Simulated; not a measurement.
# NaVF3: magnetic order and moments, part 3 of 4

Aim, for NaVF3: find which magnetic order is lowest.

DFT PBE, scalar-relativistic, plane waves, PAW for the base; runs at other levels say so in their headings and inputs.

**6. Magnetic start with U = 5 eV: ferromagnetic**

input.yaml reads:

```yaml
crystal:
  lattice:
    - [4.167837, 0.0, 0.0]
    - [0.0, 4.167837, 0.0]
    - [0.0, 0.0, 4.167837]
  atoms:
    - { symbol: Na, position: [0.0, 0.0, 0.0] }
    - { symbol: V, position: [0.5, 0.5, 0.5], spin: 2.0 }
    - { symbol: F, position: [0.0, 0.5, 0.5] }
    - { symbol: F, position: [0.5, 0.0, 0.5] }
    - { symbol: F, position: [0.5, 0.5, 0.0] }
basis:
  ecutwfc: 420
kpoints:
  mp_grid: { grid: [8, 8, 8] }
hamiltonian:
  xc: pbe
  hubbard: { sites: [{ species: V, l: d, u_eff: 5.0 }] }
scf:
  occupations: { method: gaussian, width: 0.05 }
output:
  forces: true
  stress: true
  eigenvalues: true
  populations: true
magnetization:
  spin_polarized: true
```

The run is started by

```sh
$ dft run input.yaml --threads 1 --pin off --max-ram 2560MiB --backend cpu --events-out ev --progress --plain --runs-dir out
```

The program printed:

```text
Warning: RAYON_NUM_THREADS=1 ignored (pool sized by the plan → 1); use --threads N
Na: projections on atomic orbitals take those of the free atom [He] 2s2 2p6 3s1, of charge +0.00 (hamiltonian.pseudopotentials.projection_atoms); the dataset's partial waves leave at most 1.8e-8 of an orbital's norm unspanned inside its sphere
V: projections on atomic orbitals take those of the free atom [Ne] 3s2 3p6 3d3 4s2, of charge +0.00 (hamiltonian.pseudopotentials.projection_atoms); the dataset's partial waves leave at most 5.8e-7 of an orbital's norm unspanned inside its sphere
F: projections on atomic orbitals take those of the free atom [He] 2s2 2p5, of charge +0.00 (hamiltonian.pseudopotentials.projection_atoms); the dataset's partial waves leave at most 1.6e-8 of an orbital's norm unspanned inside its sphere
Engine: dft, aarch64-unknown-linux-gnu
Pseudopotentials: kind: paw
Pseudopotential: Na, paw, valence charge 9, recommended cutoff 420 eV (normal), Na.paw
Pseudopotential: V, paw, valence charge 13, recommended cutoff 420 eV (normal), V.paw
Pseudopotential: F, paw, valence charge 7, recommended cutoff 420 eV (normal), F.paw
Functional definition: PBE
  parameter kappa = 0.804
  parameter beta = 0.06672455060314922
  exchange = pbe_x(kappa = kappa, mu = beta*pi^2/3)
  correlation = pbe_c(beta = beta)
Crystal: 5 atoms, lattice volume = 72.399 Å³
Basis set: ecut = 420 eV, 1365 PW (Γ), exchange–correlation on 60×60×60 points (8 copies of the dense FFT grid, shifted against one another)
Bands: 28, of which v1, the nominal top of the filled ones, is band 22 counted from 1 (21 counted from 0)
Symmetry: 48 space group operations
Space group: Pm-3m (ITA 221), of the structure as read, at distance tolerance 4.2e-5 Å
Magnetic group: BNS 221.92 (UNI 1594), of the structure as read, at distance tolerance 4.2e-5 Å
k-points: 35 of 512
Non-local potential: Na, projectors of the file, l = 0: 3, l = 1: 2, l = 2: 1
Non-local potential: V, projectors of the file, l = 0: 3, l = 1: 2, l = 2: 3, l = 3: 1
Non-local potential: F, projectors of the file, l = 0: 2, l = 1: 2, l = 2: 1
PAW form: soft (Blöchl's): semilocal exchange-correlation on the pseudo side does not see the compensation charge
PAW one-centre angular grid: Na, 110 points (default); XC on 64 Gauss nodes
PAW one-centre angular grid: V, 590 points (default); XC on 64 Gauss nodes
PAW one-centre angular grid: F, 110 points (default); XC on 64 Gauss nodes
Initial density: superposition of atomic densities (chi_scale 0.1, normalization cell, long waves kept (reshape's long-wave potential 0.02 eV rms))
Starting moments: Σ|m| = 2 μB on 1 of 5 sites
Initial wavefunctions: pseudopotential atomic-orbital guess
Functional: x = pbe(κ = 0.804, μ = 0.2195149727645171), c = pbe(β = 0.06672455060314922)
SCF iter   1: F=—  HF=-6833.535977 eV  |F-HF|=—  |Δ(HF+E_count)|=         —  Δρ=2.04e-1 (↑2.04e-1 ↓1.07e-1)  dr2=6.63e1  dr2_m=2.74e0  M=3.268 μB ∫|m|=3.772 μB  β_m=1.00  ethr=3.10e-3  ⟨swp⟩=5.6  Hψ=7328  notcnv=0
preconditioner: auto → Kerker (q_TF=auto, 2.501 Å⁻¹)  [metal: Δε(μ)=0.004 eV  Ē_g=10.597 eV  σ=0.050 eV  W_gap=0.05  n_scr=18 (ndim 8)  ℏωp=22.7 eV  f_vac=0.013  D(μ)=11.38/eV (n_scr^D=178)]
spin=Collinear: Kerker preconditioning applied to the charge; magnetization (m = ρ↑ − ρ↓) channel mixes plain (no charge-response kernel on spin).
SCF iter   2: F=—  HF=-6825.166569 eV  |F-HF|=—  |Δ(HF+E_count)|=    8.37e0  Δρ=4.22e-2 (↑4.22e-2 ↓3.46e-2)  dr2=3.00e0  dr2_m=2.20e-1  M=3.000 μB ∫|m|=3.236 μB  β_m=0.30  ethr=3.10e-3  ⟨swp⟩=3.7  Hψ=4946  notcnv=0  defer=77
preconditioner: auto → Resta (q_TF=auto, 2.501 Å⁻¹)  ε∞=5.8  [insulator: Δε(μ)=0.259 eV  Ē_g=9.148 eV  σ=0.050 eV  W_gap=1.00  n_scr=18 (ndim 8)  ℏωp=20.0 eV  f_vac=0.015  D(μ)=0.00/eV (n_scr^D=0)  ε∞_Penn≈5.8]
spin=Collinear: Resta preconditioning applied to the charge; magnetization (m = ρ↑ − ρ↓) channel mixes plain (no charge-response kernel on spin).
SCF iter   3: F=—  HF=-6825.794858 eV  |F-HF|=—  |Δ(HF+E_count)|=   6.28e-1  Δρ=3.12e-2 (↑3.12e-2 ↓2.32e-2)  dr2=1.33e0  dr2_m=1.61e-1  M=3.000 μB ∫|m|=3.160 μB  β_m=0.30  ethr=3.10e-3  ⟨swp⟩=2.2  Hψ=3065  notcnv=0  defer=97
SCF iter   4: F=—  HF=-6826.069461 eV  |F-HF|=—  |Δ(HF+E_count)|=   2.75e-1  Δρ=1.89e-2 (↑1.89e-2 ↓1.24e-2)  dr2=9.94e-2  dr2_m=1.24e-1  M=3.000 μB ∫|m|=3.100 μB  β_m=0.30  ethr=3.10e-3  ⟨swp⟩=2.7  Hψ=4259  notcnv=0  defer=102
SCF iter   5: F=—  HF=-6826.443015 eV  |F-HF|=—  |Δ(HF+E_count)|=   3.74e-1  Δρ=1.21e-2 (↑1.21e-2 ↓8.49e-3)  dr2=2.59e-2  dr2_m=6.59e-2  M=3.000 μB ∫|m|=3.083 μB  β_m=0.30  ethr=2.31e-4  ⟨swp⟩=2.2  Hψ=4216  notcnv=0  defer=100
SCF iter   6: F=—  HF=-6826.639489 eV  |F-HF|=—  |Δ(HF+E_count)|=   1.96e-1  Δρ=7.92e-3 (↑7.92e-3 ↓7.25e-3)  dr2=9.36e-3  dr2_m=3.55e-2  M=3.000 μB ∫|m|=3.072 μB  β_m=0.30  ethr=6.02e-5  ⟨swp⟩=2.8  Hψ=3428  notcnv=0  defer=100
SCF iter   7: F=—  HF=-6826.737548 eV  |F-HF|=—  |Δ(HF+E_count)|=   9.81e-2  Δρ=5.66e-3 (↑4.96e-3 ↓5.66e-3)  dr2=9.44e-4  dr2_m=1.83e-2  M=3.000 μB ∫|m|=3.066 μB  β_m=1.00  ethr=2.18e-5  ⟨swp⟩=2.4  Hψ=3957  notcnv=0  defer=100
SCF iter   8: F=—  HF=-6826.795649 eV  |F-HF|=—  |Δ(HF+E_count)|=   5.81e-2  Δρ=7.47e-4 (↑7.46e-4 ↓7.47e-4)  dr2=2.13e-4  dr2_m=2.38e-4  M=3.000 μB ∫|m|=3.058 μB  β_m=0.30  ethr=2.20e-6  ⟨swp⟩=2.2  Hψ=3878  notcnv=0  defer=100
SCF iter   9: F=—  HF=-6826.817156 eV  |F-HF|=—  |Δ(HF+E_count)|=   2.15e-2  Δρ=5.96e-4 (↑5.96e-4 ↓4.69e-4)  dr2=6.59e-5  dr2_m=1.67e-4  M=3.000 μB ∫|m|=3.055 μB  β_m=0.30  ethr=4.95e-7  ⟨swp⟩=2.0  Hψ=3515  notcnv=0  defer=100
Mixer restart at iter 9: flushing history
spin-set hold released at iteration 9 (site moments contracting): the magnetisation degrees of freedom join the quasi-Newton model from the next iteration; the mixer history was flushed
SCF iter  10: F=—  HF=-6826.828181 eV  |F-HF|=—  |Δ(HF+E_count)|=   1.10e-2  Δρ=5.93e-4 (↑5.93e-4 ↓3.56e-4)  dr2=8.23e-5  dr2_m=1.37e-4  M=3.000 μB ∫|m|=3.052 μB  β_m=0.65  ethr=1.53e-7  ⟨swp⟩=2.0  Hψ=3429  notcnv=0  defer=100
SCF iter  11: F=—  HF=-6826.839678 eV  |F-HF|=—  |Δ(HF+E_count)|=   1.15e-2  Δρ=2.44e-4 (↑1.72e-4 ↓2.44e-4)  dr2=3.61e-5  dr2_m=1.74e-5  M=3.000 μB ∫|m|=3.046 μB  β_m=0.73  ethr=1.53e-7  ⟨swp⟩=2.3  Hψ=3600  notcnv=0  defer=100
SCF iter  12: F=—  HF=-6826.839679 eV  |F-HF|=—  |Δ(HF+E_count)|=   1.03e-6  Δρ=1.30e-4 (↑1.30e-4 ↓3.45e-5)  dr2=1.49e-5  dr2_m=3.14e-6  M=3.000 μB ∫|m|=3.046 μB  β_m=0.78  ethr=8.40e-8  ⟨swp⟩=2.0  Hψ=3178  notcnv=0  defer=99
SCF iter  13: F=—  HF=-6826.839677 eV  |F-HF|=—  |Δ(HF+E_count)|=   2.43e-6  Δρ=3.91e-5 (↑2.27e-5 ↓3.91e-5)  dr2=2.31e-6  dr2_m=1.22e-7  M=3.000 μB ∫|m|=3.046 μB  β_m=0.81  ethr=3.46e-8  ⟨swp⟩=2.0  Hψ=2707  notcnv=0  defer=99
SCF iter  14: F=—  HF=-6826.839676 eV  |F-HF|=—  |Δ(HF+E_count)|=   5.34e-7  Δρ=1.07e-5 (↑1.07e-5 ↓6.50e-6)  dr2=2.88e-7  dr2_m=7.77e-9  M=3.000 μB ∫|m|=3.046 μB  β_m=0.90  ethr=5.37e-9  ⟨swp⟩=2.0  Hψ=2577  notcnv=0  defer=99
iter 15 met the thresholds in force, and the SCF goes on: an eigenvalue changes by 0.94 meV, over its tolerance of 0.50 meV (output.eigenvalues, Limitations)
SCF iter  15: F=-6826.839676 eV  HF=-6826.839676 eV  |F-HF|=3.28e-8  |Δ(HF+E_count)|=   5.57e-8  Δρ=5.25e-6 (↑5.25e-6 ↓2.75e-6)  dr2=5.18e-8  dr2_m=2.47e-9  M=3.000 μB ∫|m|=3.046 μB  β_m=0.85  ethr=2.33e-10  ⟨swp⟩=8.5  Hψ=7709  notcnv=0
iter 16 met the thresholds in force, and the SCF goes on: an eigenvalue changes by 0.11 meV, over its tolerance of 0.06 meV (output.eigenvalues, Limitations)
SCF iter  16: F=-6826.839676 eV  HF=-6826.839676 eV  |F-HF|=2.15e-10  |Δ(HF+E_count)|=   1.31e-8  Δρ=1.48e-6 (↑1.03e-6 ↓1.48e-6)  dr2=5.59e-9  dr2_m=3.18e-10  M=3.000 μB ∫|m|=3.046 μB  β_m=1.00  ethr=1.20e-10  ⟨swp⟩=2.1  Hψ=6285  notcnv=0
Mixer restart at iter 16: flushing history
SCF iter  17: F=-6826.839676 eV  HF=-6826.839676 eV  |F-HF|=1.07e-9  |Δ(HF+E_count)|=   1.63e-9  Δρ=1.02e-6 (↑1.02e-6 ↓4.53e-7)  dr2=1.13e-9  dr2_m=7.73e-11  M=3.000 μB ∫|m|=3.046 μB  ethr=1.30e-11  ⟨swp⟩=1.5  Hψ=5628  notcnv=0
SCF 1 converged in 17 iterations: F = -6826.839676 eV  dr2 = 1.13e-9
Symmetry: 8 space group operations
k-points: 90 of 512
Initial density: read from a saved state, or passed on in memory by an earlier SCF of this step, an earlier step, the calling program or the single point that the run made first
Starting moments: Σ|m| = 2 μB on 1 of 5 sites; this step starts from the density that it was given
Initial wavefunctions: those read from a saved state, or passed on in memory by an earlier step or the calling program
iter 1 solved again at ethr=2.66e-12 eV; its pass at ethr=2.33e-6 eV (dr2=1.14e-9 eV) is discarded
SCF iter   1: F=—  HF=-6826.839676 eV  |F-HF|=—  |Δ(HF+E_count)|=         —  Δρ=1.02e-6 (↑1.02e-6 ↓4.55e-7)  dr2=1.14e-9  dr2_m=7.67e-11  M=3.000 μB ∫|m|=3.046 μB  ethr=2.66e-12  ⟨swp⟩=1.0  Hψ=23618  notcnv=0
preconditioner: auto → Resta (q_TF=auto, 2.501 Å⁻¹)  ε∞=3.0  [insulator: Δε(μ)=1.844 eV  Ē_g=17.782 eV  σ=0.050 eV  W_gap=1.00  n_scr=18 (ndim 8)  ℏωp=25.1 eV  f_vac=0.214  D(μ)=0.00/eV (n_scr^D=0)  ε∞_Penn≈3.0]
spin=Collinear: Resta preconditioning applied to the charge; magnetization (m = ρ↑ − ρ↓) channel mixes plain (no charge-response kernel on spin).
an SCF along what the orbitals of the run's state read of its open shells (or to have them read: on a GPU, or by another smearing), with 40 of the crystal's symmetry operations given up (90 k-points in place of 35), reached no lower state that the run goes on to. This is no proof of a minimum
SCF converged after 17 iterations
an eigenvalue changed by more than its tolerance at an iteration that met the thresholds in force, so the SCF went on 2 times, its first undamped step at iteration 16: the last check found none over its tolerance
Magnetization: 3.0000 μB (23.0000 up, 20.0000 down)
Absolute magnetization: 3.0471 μB (∫|ρ↑−ρ↓|, with the PAW one-centre terms)
Spin contamination: 0.0032 ħ² per cell (⟨S²⟩ above its minimum at these occupations)
Per-site moments (μB) at R_I (Å): [(0.0015251148899797227, 1.215681144801831), (2.269851533358829, 0.8596163812500001), (0.019534753400318936, 0.8596163812500001), (0.019534753400319023, 0.8596163812500001), (0.019534753400318988, 0.8596163812500001)]
Free energy (F): -6826.839676 eV
Harris-Foulkes:  -6826.839676 eV  (|F-HF|=1.07e-9)
Internal energy: -6826.839676 eV  (E = F + TS)
E sigma→0 (E₀):  -6826.839676 eV
Fermi energy:    5.967308 eV
--- Per-component energies (eV) ---
  E_band       = -597.009718
  E_kinetic    = 1074.709898
  E_local      = -4547.161671  (includes V_loc(G=0)·N_el)
  E_nonlocal   = 297.605968
  E_hartree    = 1773.376825
  E_xc         = -407.112659
  E_vxc        = -519.741743  (∫ρ·V_xc dr)
  E_hubbard    = 1.067015  (on-site DFT+U / exact-exchange correction)
  E_vhub       = -6.496504  (the Hubbard potential's part of the band-sum identity)
  E_paw        = -1982.619246  (= ΣΔE_a)
  E_vpaw       = -442.685742  (= ΣTr[D̂ρ^β])
  E_aug_tail   = 0.006640  (compensation charges beyond the density's cutoff)
  E_ewald      = -3036.712445
  E_smearing   = -0.000000  (= −TS)
  E_closure    = 0.000000  (closes the sum)
  Σ components = -6826.839676   (vs F -6826.839676, Δ=0.00e0)
--- Forces (eV/Å), atoms counted from 1 ---
  atom   1  Na    -0.00000000     0.00000000    -0.00000000
  atom   2  V      0.00000000    -0.00000000     0.00000000
  atom   3  F      0.00000000     0.00000000    -0.00000000
  atom   4  F     -0.00000000    -0.00000000    -0.00000000
  atom   5  F     -0.00000000    -0.00000000    -0.00000000
  max |Σ_I F_I| component: 1.06e-28 eV/Å
--- Stress (GPa, compression-positive) ---
        0.521140       0.000000      -0.000000
        0.000000       0.521140       0.000000
        0.000000       0.000000       0.521140
  P = ⅓ Tr σ = 0.5211 GPa (5.211 kbar)
--- Band table (eV; the first three rows and the last of 70) ---
  k-point 0 ↑: bands = ["-58.2573", "-47.1714", "-32.1757", "-32.1757", "-32.1757", "-19.0729", "-19.0729", "-19.0729", "-18.2973", "-17.8073", "-17.8073", "-0.4421", "-0.4421", "-0.4421", "0.9915", "0.9915", "0.9915", "1.1020", "1.1020", "1.1020", "3.5138", "3.5138", "3.5138", "6.8884", "9.8107", "9.8107", "14.5607", "14.5607"]
  k-point 1 ↑: bands = ["-58.2572", "-47.1714", "-32.1793", "-32.1757", "-32.1757", "-19.0768", "-19.0729", "-19.0729", "-18.2729", "-17.8101", "-17.8070", "-0.4934", "-0.4242", "-0.4242", "0.8780", "0.8780", "0.9417", "0.9702", "1.0727", "1.0727", "3.5177", "3.6828", "3.6828", "7.1199", "9.8141", "9.9647", "13.6288", "14.7056"]
  k-point 2 ↑: bands = ["-58.2570", "-47.1713", "-32.1879", "-32.1755", "-32.1755", "-19.0859", "-19.0728", "-19.0728", "-18.2106", "-17.8211", "-17.8063", "-0.6176", "-0.3678", "-0.3678", "0.5792", "0.5792", "0.5952", "0.9202", "1.0642", "1.0642", "3.5271", "4.0421", "4.0421", "7.7317", "9.8222", "10.2807", "12.4137", "15.0823"]
  k-point 34 ↓: bands = ["-55.5772", "-47.1704", "-29.5703", "-29.5703", "-29.5703", "-19.0764", "-19.0764", "-19.0764", "-17.7869", "-17.7869", "-17.7869", "-1.4406", "-0.1974", "-0.1974", "-0.1974", "-0.1766", "-0.1766", "1.5589", "1.5589", "1.5589", "10.9793", "12.2556", "12.2556", "12.2556", "12.9769", "12.9769", "13.9651", "13.9651"]
Occupation matrices written to <dir>
--- Löwdin populations: 5 sites ---
  site symbol       q [e]    m [muB]
     0     Na      8.1935     0.0011
     1      V     11.7495     2.9436
     2      F      7.6436     0.0139
     3      F      7.6436     0.0139
     4      F      7.6436     0.0139
  spilling = 0.002935 (of n_electrons = 43.000000)
```

Run time: 27 s. Hardware: 1 thread of Arm Neoverse V2, shared host; peak memory 0.85 GiB.

Read-out: -1365.3679 eV/atom at zero smearing, pressure 0.52 GPa and a gap of 1.84 eV on the mesh. Site moments in spheres: V +2.27 μB; cell moment 3.00 μB.

(Continued in part 4 of 4.)
